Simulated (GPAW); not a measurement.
Al3Pt2:

```
CELL_PARAMETERS angstrom
4.20714 0.00000 0.00000
-2.10357 3.64349 0.00000
0.00000 0.00000 5.18896
ATOMIC_POSITIONS crystal
Pt 0.66667 0.33333 0.83387
Pt 0.33333 0.66667 0.16613
Al 0.66667 0.33333 0.35317
Al 0.33333 0.66667 0.64683
Al 0.00000 0.00000 0.00000
```

The cell comes from a database or a generator and needn't be the stable form of this composition.

| Item | Value |
| --- | --- |
| Program | GPAW 26.7.0 |
| Task | relaxation of cell and atoms |
| Functional | PBEsol |
| Dispersion | D3(BJ) |
| Potentials or basis | PAW data sets generated in the run's folder for this functional |
| Cutoff | 600 eV |
| Basis | pw |
| k mesh | 5 × 5 × 4 |
| Occupations | fermi-dirac, width 0.05 eV |
| Spin | no spin polarisation |

At the start: pressure -4.4 GPa; volume 15.91 Å³/atom.

**Question.** Where does the relaxation end?

**Answer.** Over 9 steps the energy falls by 7.0 meV/atom and the volume is 15.49 Å³/atom (-2.6 %); space group P-3m1 (No. 164, to 0.05 Å).

Step by step:
| step | energy change (eV) | largest force (eV/Å) | pressure (GPa) | volume (Å³) |
| --- | --- | --- | --- | --- |
| 1 | 0.0000 | 0.1921 | -4.37 | 79.54 |
| 2 | -0.0089 | 0.1531 | -3.78 | 79.24 |
| 3 | -0.0329 | 0.1059 | 0.08 | 77.47 |
| 4 | -0.0336 | 0.0751 | -0.07 | 77.53 |
| 5 | -0.0345 | 0.0282 | -0.01 | 77.50 |
| 6 | -0.0346 | 0.0362 | 0.10 | 77.45 |
| 7 | -0.0348 | 0.0316 | 0.21 | 77.40 |
| 8 | -0.0350 | 0.0213 | 0.22 | 77.40 |
| 9 | -0.0351 | 0.0154 | 0.12 | 77.45 |

Final structure:
```xyz
5
Lattice="4.1829 0.0000 0.0000 -2.0914 3.6225 0.0000 0.0000 0.0000 5.1113" Properties=species:S:1:pos:R:3 pbc="T T T"
Pt    2.0914    1.2075    4.2797
Pt    0.0000    2.4150    0.8316
Al    2.0914    1.2075    1.8077
Al    0.0000    2.4150    3.3036
Al    0.0000    0.0000    0.0000
```

Caveat: the real-space grid changes only in steps as the cell moves; pairwise dispersion overbinds metals, which lowers pressure and volume.

Timing: the PBEsol+D3(BJ) cell relaxation behind this (5 atoms in its input) took 4 min of wall time on one thread of AMD EPYC 7R13 (Zen 3). The host was shared with other jobs.
